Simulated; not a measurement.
# C₂H₇BOS: a spread of methods and bases, part 2 of 2

Gaussian basis; the settings change from run to run. The steps go on from the part before.

## (7) CCSDT/STO-3G

Set apart from the defaults: atoms shaken by 0.03 Å, finite nuclei.

Contents of in.yaml:

```yaml
crystal:
  periodic: [false, false, false]
  atoms:
    - {symbol: C, position_ang: [-1.995744, 0.338574, 0.260110]}
    - {symbol: O, position_ang: [-0.838746, -0.460146, 0.385707]}
    - {symbol: B, position_ang: [0.342773, -0.045748, -0.059580]}
    - {symbol: C, position_ang: [1.654360, -0.923115, 0.140434]}
    - {symbol: S, position_ang: [0.443867, 1.697380, -0.847028]}
    - {symbol: H, position_ang: [-2.860141, -0.296452, 0.688426]}
    - {symbol: H, position_ang: [-1.999810, 1.271047, 0.840618]}
    - {symbol: H, position_ang: [-2.249531, 0.503464, -0.815553]}
    - {symbol: H, position_ang: [2.087688, -1.127596, -0.827426]}
    - {symbol: H, position_ang: [2.349647, -0.466117, 0.683040]}
    - {symbol: H, position_ang: [1.398370, -1.830975, 0.609009]}
    - {symbol: H, position_ang: [1.788422, 1.571636, -1.049639]}
basis:
  gaussian: {orbitals: STO-3G, nuclear_model: gaussian}
hamiltonian: {xc: {name: HF}}
correlation: {method: ccsdt}
```

Launch:

```console
$ dft run in.yaml --threads 4 --pin off --events-out ev --progress --plain --max-ram 10444MiB
```

The program printed (excerpt; [...] marks lines left out):

```text
Functional definition: HF
  name "HF"
  cite "Fock, Z. Phys. 61, 126 (1930) doi:10.1007/BF01340294"
  parent pbe
[...]
719 factors; integrals over basis functions are off by at most 3.8e-8 eV
[...]
mean field -15520.07418334 eV, -570.3522063538 hartree, gradient 2.7e-6 eV, S^2 0.000000; 0 other end points of the search recorded, 0 dependent functions left out
9 core orbitals not correlated: weight in the atoms' cores, before any rotation towards them, 1.000 or more for the frozen orbitals, at most 0.000 for the correlated occupied ones
reference -15520.07418334 eV, -570.3522063538 hartree; 15, 15 occupied and 12, 12 virtual orbitals, 719 factors
second order -5.71468591 eV of doubles, -0.00000000 eV of singles
cycle   1  -6.72319572 eV  change    -1.0e0 eV  update   1.1e-1
[...]
cycle  13  -7.53250491 eV  change    1.1e-6 eV  update   1.5e-6
Total energy: -15527.60668826 eV, -570.6290208037 hartree
```

Wall time 1.8 s (4 threads of AMD EPYC 9B14, shared host).

T1 0.013.

## (8) BLYP/def2-TZVP

Set apart from the defaults: atoms shaken by 0.08 Å.

Contents of in.yaml:

```yaml
crystal:
  periodic: [false, false, false]
  atoms:
    - {symbol: C, position_ang: [-2.017242, 0.135799, 0.250004]}
    - {symbol: O, position_ang: [-0.919001, -0.492359, 0.342272]}
    - {symbol: B, position_ang: [0.481923, -0.048811, -0.047558]}
    - {symbol: C, position_ang: [1.547299, -0.927500, 0.221449]}
    - {symbol: S, position_ang: [0.487945, 1.529321, -0.887749]}
    - {symbol: H, position_ang: [-2.935461, -0.418665, 0.666890]}
    - {symbol: H, position_ang: [-2.002773, 1.141338, 0.941016]}
    - {symbol: H, position_ang: [-2.262323, 0.570997, -0.849399]}
    - {symbol: H, position_ang: [2.040962, -1.136444, -0.988541]}
    - {symbol: H, position_ang: [2.366556, -0.419737, 0.903572]}
    - {symbol: H, position_ang: [1.315192, -1.845195, 0.624407]}
    - {symbol: H, position_ang: [1.816262, 1.553564, -0.918527]}
basis:
  gaussian: {orbitals: def2-TZVP}
hamiltonian: {xc: {name: BLYP}}
```

Same command.

The program printed:

```text
Functional definition: BLYP
  name "BLYP"
  cite "Becke, Phys. Rev. A 38, 3098 (1988) doi:10.1103/PhysRevA.38.3098"
  cite "Lee, Yang & Parr, Phys. Rev. B 37, 785 (1988) doi:10.1103/PhysRevB.37.785"
  parameter beta = 0.0042
  parameter a = 0.04918
  parameter b = 0.132
  parameter c = 0.2533
  parameter d = 0.349
  exchange = b88_x(beta = beta)
  correlation = lyp_c(a = a, b = b, c = c, d = d)
1249 factors; their error is unknown
mean field evaluation 1: about -15728.2538 eV, gradient 9.2e1 eV
mean field evaluation 2: about -15580.5604 eV, gradient 2.2e2 eV
mean field evaluation 4: about -15746.7597 eV, gradient 1.1e1 eV
mean field evaluation 8: about -15747.0456 eV, gradient 2.2e-1 eV
mean field evaluation 16: about -15747.0156 eV, gradient 3.8e-4 eV
mean field -15747.01563961 eV, -578.6921510451 hartree, gradient 3.0e-5 eV, S^2 0.000000; 0 other end points of the search recorded, 0 dependent functions left out
reference -15747.01603518 eV, -578.6921655819 hartree; 24, 24 occupied and 179, 179 virtual orbitals, 1249 factors
Total energy: -15747.01603518 eV, -578.6921655819 hartree
```

Run time: 1.2 s. Hardware: 4 threads of AMD EPYC 9B14, shared host; peak memory 0.26 GiB.

## (9) B97M-V/def2-TZVP

Set apart from the defaults: atoms shaken by 0.15 Å, the search for lower states set to full.

Contents of in.yaml:

```yaml
crystal:
  periodic: [false, false, false]
  atoms:
    - {symbol: C, position_ang: [-2.066216, 0.426127, 0.157031]}
    - {symbol: O, position_ang: [-0.781093, -0.579243, 0.327368]}
    - {symbol: B, position_ang: [0.360747, -0.107484, 0.034153]}
    - {symbol: C, position_ang: [1.967309, -0.712777, 0.207032]}
    - {symbol: S, position_ang: [0.268740, 1.735959, -0.800831]}
    - {symbol: H, position_ang: [-2.949979, -0.446235, 0.678620]}
    - {symbol: H, position_ang: [-1.835782, 1.334285, 0.878294]}
    - {symbol: H, position_ang: [-2.501788, 0.363702, -1.189579]}
    - {symbol: H, position_ang: [2.306999, -1.132954, -0.868933]}
    - {symbol: H, position_ang: [2.382714, -0.571064, 0.762678]}
    - {symbol: H, position_ang: [1.370533, -2.141946, 0.811988]}
    - {symbol: H, position_ang: [1.461793, 1.642273, -1.066063]}
basis:
  gaussian: {orbitals: def2-TZVP}
hamiltonian: {xc: {name: B97M-V}}
scf: {lower_state_search: full}
output: {forces: true}
```

The command is unchanged.

The program printed (excerpt; [...] marks lines left out):

```text
Functional definition: B97M-V
  name "B97M-V"
  cite "Mardirossian & Head-Gordon, J. Chem. Phys. 142, 074111 (2015) doi:10.1063/1.4907719"
  cite "Becke, J. Chem. Phys. 107, 8554 (1997) doi:10.1063/1.475007"
  cite "Vydrov & Van Voorhis, J. Chem. Phys. 133, 244103 (2010) doi:10.1063/1.3521275"
  # Of w^i u^j: cxij and so on, Table III.
[...]
  gx(w, u) = cx00 + cx01*u + cx02*u^2 + (cx10 + cx11*u)*w
  gss(w, u) = css00 + css02*u^2 + css10*w + (css32*w^3 + css42*w^4)*u^2
  gos(w, u) = cos00 + cos01*u + cos03*u^3 + cos10*w + cos32*w^3*u^2
[...]
      + integral(e_c_pw_mod_opposite_spin*gos(b97_w_opposite, b97_u_opposite)) + vv10(b, c)
1249 factors; their error is unknown
[...]
mean field -15736.41352192 eV, -578.3025304065 hartree, gradient 5.3e-5 eV, S^2 0.000000; 0 other end points of the search recorded, 0 dependent functions left out
[...]
Atom 2 at     0.360747    -0.107484     0.034153 Å, force     5.057342     3.263377    -1.418582 eV/Å
Atom 3 at     1.967309    -0.712777     0.207032 Å, force   -31.526865   -13.898079   -36.550801 eV/Å
Atom 4 at     0.268740     1.735959    -0.800831 Å, force    -3.107168    -1.381954     1.406112 eV/Å
Atom 5 at    -2.949979    -0.446235     0.678620 Å, force     2.652375     3.243679    -1.368384 eV/Å
Atom 6 at    -1.835782     1.334285     0.878294 Å, force    -0.761741    -1.748232    -2.291928 eV/Å
Atom 7 at    -2.501788     0.363702    -1.189579 Å, force     1.919584     0.973805     4.475817 eV/Å
Atom 8 at     2.306999    -1.132954    -0.868933 Å, force    -0.262313     1.351322     3.077070 eV/Å
Atom 9 at     2.382714    -0.571064     0.762678 Å, force    27.011976     9.619430    34.628868 eV/Å
Atom 10 at     1.370533    -2.141946     0.811988 Å, force     1.540343     3.088213    -1.432178 eV/Å
Atom 11 at     1.461793     1.642273    -1.066063 Å, force     4.000555     0.093237    -0.957692 eV/Å
Dipole moment:    -0.233723    -0.010134     0.024272 e Å
```

It took 5 s on 4 threads of AMD EPYC 9B14, shared host; peak memory 0.34 GiB.

Largest force 50.230 eV/Å, dipole 1.13 D.

## (10) BLYP/def2-SVP

Options: coordinates scaled by 1.12, D3(BJ) with three-body dispersion.

Contents of in.yaml:

```yaml
crystal:
  periodic: [false, false, false]
  atoms:
    - {symbol: C, position_ang: [-2.274430, 0.308564, 0.297218]}
    - {symbol: O, position_ang: [-0.946074, -0.541147, 0.424609]}
    - {symbol: B, position_ang: [0.397536, -0.035315, -0.058711]}
    - {symbol: C, position_ang: [1.810966, -1.057013, 0.131585]}
    - {symbol: S, position_ang: [0.496478, 1.826244, -0.913567]}
    - {symbol: H, position_ang: [-3.187383, -0.356455, 0.759287]}
    - {symbol: H, position_ang: [-2.185479, 1.357691, 0.923805]}
    - {symbol: H, position_ang: [-2.519729, 0.566448, -0.875231]}
    - {symbol: H, position_ang: [2.338867, -1.288227, -0.949773]}
    - {symbol: H, position_ang: [2.660757, -0.508958, 0.823910]}
    - {symbol: H, position_ang: [1.520589, -2.123711, 0.653539]}
    - {symbol: H, position_ang: [1.974144, 1.790056, -1.178480]}
basis:
  gaussian: {orbitals: def2-SVP}
hamiltonian: {xc: {name: BLYP}, dispersion: d3bjatm}
output: {forces: true}
```

Launched as before.

The program printed (excerpt; [...] marks lines left out):

```text
Functional definition: BLYP
  name "BLYP"
  cite "Becke, Phys. Rev. A 38, 3098 (1988) doi:10.1103/PhysRevA.38.3098"
  cite "Lee, Yang & Parr, Phys. Rev. B 37, 785 (1988) doi:10.1103/PhysRevB.37.785"
[...]
1224 factors; their error is unknown
[...]
mean field -15737.30067143 eV, -578.3351325497 hartree, gradient 7.8e-6 eV, S^2 0.000000; 0 other end points of the search recorded, 0 dependent functions left out
[...]
reference -15737.30101173 eV, -578.3351450554 hartree; 24, 24 occupied and 85, 85 virtual orbitals, 1224 factors
Total energy: -15737.75962982 eV, -578.3519989593 hartree
Atom 0 at    -2.274430     0.308564     0.297218 Å, force     0.040246     0.231004    -0.111723 eV/Å
Atom 1 at    -0.946074    -0.541147     0.424609 Å, force     1.254254     2.632267    -1.420626 eV/Å
Atom 2 at     0.397536    -0.035315    -0.058711 Å, force    -1.410581    -0.601526     0.540098 eV/Å
Atom 3 at     1.810966    -1.057013     0.131585 Å, force    -0.018253    -0.052175     0.033042 eV/Å
Atom 4 at     0.496478     1.826244    -0.913567 Å, force     2.030497    -2.247861     0.624221 eV/Å
Atom 5 at    -3.187383    -0.356455     0.759287 Å, force     2.224594     1.311695    -0.989843 eV/Å
Atom 6 at    -2.185479     1.357691     0.923805 Å, force    -0.048799    -2.340134    -1.360726 eV/Å
Atom 7 at    -2.519729     0.566448    -0.875231 Å, force     0.677041    -0.621442     2.546494 eV/Å
Atom 8 at     2.338867    -1.288227    -0.949773 Å, force    -1.189498     0.530490     2.300909 eV/Å
Atom 9 at     2.660757    -0.508958     0.823910 Å, force    -1.873733    -1.131624    -1.480739 eV/Å
Atom 10 at     1.520589    -2.123711     0.653539 Å, force     0.607638     2.331934    -1.135989 eV/Å
Atom 11 at     1.974144     1.790056    -1.178480 Å, force    -2.293407    -0.042629     0.454884 eV/Å
Dipole moment:    -0.066099     0.040155    -0.004648 e Å
```

Run time: 0.7 s. Hardware: 4 threads of AMD EPYC 9B14, shared host.

Largest force 3.243 eV/Å, dipole 0.37 D.

## (11) All runs side by side

```
                level  charge  multiplicity  geometry  functions  energy (eV)   time
         SPW92/6-31G*      -1             2   relaxed         93   -15665.305  3.3 s
       PBEsol/cc-pVTZ       0             3   relaxed        252   -15697.238   34 s
      revPBE0/cc-pVTZ       0             1   relaxed        252   -15748.000  2.7 s
r2SCAN50/ANO-RCC-VTZP      -1             2   relaxed        252   -15778.221   35 s
   HSE06/ANO-RCC-VTZP       0             1   relaxed        252   -15773.820    8 s
         CCSDT/STO-3G       0             1    shaken         36   -15527.607  1.8 s
       BLYP/def2-TZVP       0             1    shaken        203   -15747.016  1.2 s
     B97M-V/def2-TZVP       0             1    shaken        203   -15736.414    5 s
        BLYP/def2-SVP       0             1    scaled        109   -15737.760  0.7 s
```

## (12) Outcome

This closing draws on all 2 parts.

| quantity | value |
| --- | --- |
| runs | 9 |
| quickest | BLYP/def2-SVP, 0.7 s |
| slowest | r2SCAN50/ANO-RCC-VTZP, 35 s |
| spread of total energies, same state and geometry | 25.8 eV |
| dipole, same state and geometry | 0.12 to 0.13 D |

What this shows: Run time spans a factor of 49, from BLYP/def2-SVP to r2SCAN50/ANO-RCC-VTZP. The jobs differ in tasks and options as well as level. Total energies at one charge and spin differ by 26 eV between levels, so only differences within one level mean anything. Some of these runs are scalar-relativistic and others not, which shifts the totals of all-electron atoms past neon by eV; core potentials, where a basis has them, take the core out of the total altogether. At the PBE0-D4/def2-TZVP geometry and in the same state, runs without warnings or point charges leave forces up to 0.16 eV/Å (revPBE0/cc-pVTZ), against 50.2 eV/Å where the atoms were moved.
